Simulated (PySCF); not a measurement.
# C7H16O: NMR shifts

Wanted: the NMR shifts of C7H16O (`CC(C)OC(C)(C)C`), by calculation.

Programs: PySCF 2.14.0, with density-fitted response routines of our own. Each step states its level of theory. These are calculated values for one molecule in the gas phase, unless marked as measured. Atoms count from 0, in the outputs and in this text.

## 1. Starting geometry

24 atoms, charge 0, multiplicity 1; geometry from: GFN2-xTB.

Bonds of the start (Å): C0–C1 1.53, C1–C2 1.53, C1–O3 1.42, O3–C4 1.42, C4–C5 1.54, C4–C6 1.54, C4–C7 1.53, C0–H8 1.09, C0–H9 1.09, C0–H10 1.09, C1–H11 1.10, C2–H12 1.09, C2–H13 1.09, C2–H14 1.09, C5–H15 1.09, C5–H16 1.09, C5–H17 1.09, C6–H18 1.09, C6–H19 1.09, C6–H20 1.09, C7–H21 1.09, C7–H22 1.09, C7–H23 1.09.

## 2. Shielding tensors: PBE0/pcSseg-1

Job settings and geometry (Å):

```
{"job": {"kind": "nmr", "xc": "PBE0", "basis": "pcSseg-1"}, "charge": 0, "multiplicity": 1}
C      2.344769    -0.881848    -0.133338
C      1.324320     0.231132     0.113919
C      1.921143     1.596598    -0.233010
O      0.182597     0.003124    -0.699980
C     -1.086138    -0.187993    -0.084427
C     -1.103054    -1.431374     0.815612
C     -1.525882     1.047461     0.713434
C     -2.041354    -0.399380    -1.263605
H      3.236113    -0.714331     0.465563
H      2.619741    -0.897291    -1.184471
H      1.921058    -1.848531     0.126268
H      1.048936     0.227003     1.175758
H      1.196692     2.385046    -0.046150
H      2.190202     1.619631    -1.285443
H      2.808967     1.782175     0.365911
H     -0.462048    -1.300532     1.684426
H     -0.756750    -2.296539     0.255395
H     -2.114794    -1.621150     1.163658
H     -0.888080     1.207599     1.579636
H     -1.479714     1.930514     0.080715
H     -2.547214     0.917849     1.061138
H     -2.018772     0.470727    -1.913524
H     -3.056395    -0.555582    -0.910067
H     -1.726079    -1.264547    -1.839860
```

With the program's defaults for keys left out, this is: GIAO PBE0/pcSseg-1 NMR shielding, non-relativistic, gas phase.

What will the session give for the following? ¹³C shifts against TMS (PBE0/pcSseg-1, means over atoms taken as alike); ¹H shifts against TMS (PBE0/pcSseg-1, means over atoms taken as alike); ¹⁷O shifts against H2O (PBE0/pcSseg-1). Wanted: ¹³C shifts against TMS; ¹H shifts against TMS; ¹⁷O shifts against H2O.

**Answer**, as computed:

| quantity | value |
| --- | --- |
| ¹³C shifts against TMS (PBE0/pcSseg-1, means over atoms taken as alike) | 74.8, 67.3, 29.8, 27.2 ppm |
| ¹H shifts against TMS (PBE0/pcSseg-1, means over atoms taken as alike) | 3.67, 1.18, 1.13 ppm |
| ¹⁷O shifts against H2O (PBE0/pcSseg-1) | 104.2 ppm |
| measured, and computed on the same scale | C4 δ 73.0, 74.8; C5 δ 28.5, 29.8; C1 δ 63.5, 67.3; C0 δ 25.2, 27.2 ppm |

In words: The most deshielded carbon is C4 (fully substituted sp3 carbon bonded to O), at 74.8 ppm: pulled downfield by the heteroatom. H11 (hydrogen on an sp3 CH bonded to O) lies farthest downfield among hydrogen, at 3.67 ppm; its carbon carries O, which withdraws density. Against the measured ¹³C shifts the unscaled results are off by 2.2 ppm on average (signed mean +2.2, 4 signals). Vibration, temperature and solvent are missing from the calculation, and it holds one conformer, so part of the miss against the measured shifts is not the functional's.

**Sources of the measured values.**

Pretsch, Buehlmann, Badertscher, Structure Determination of Organic Compounds, 4th ed. (2009) reports, for a solution: ¹³C shift of C4 against TMS 73 ppm; ¹³C shift of C5, C6, C7 against TMS 28.5 ppm; ¹³C shift of C1 against TMS 63.5 ppm; ¹³C shift of C0, C2 against TMS 25.2 ppm.

The PBE0/pcSseg-1 NMR shielding run behind this (24 atoms in its input) took 35 s of wall time on one thread (processor not recorded).
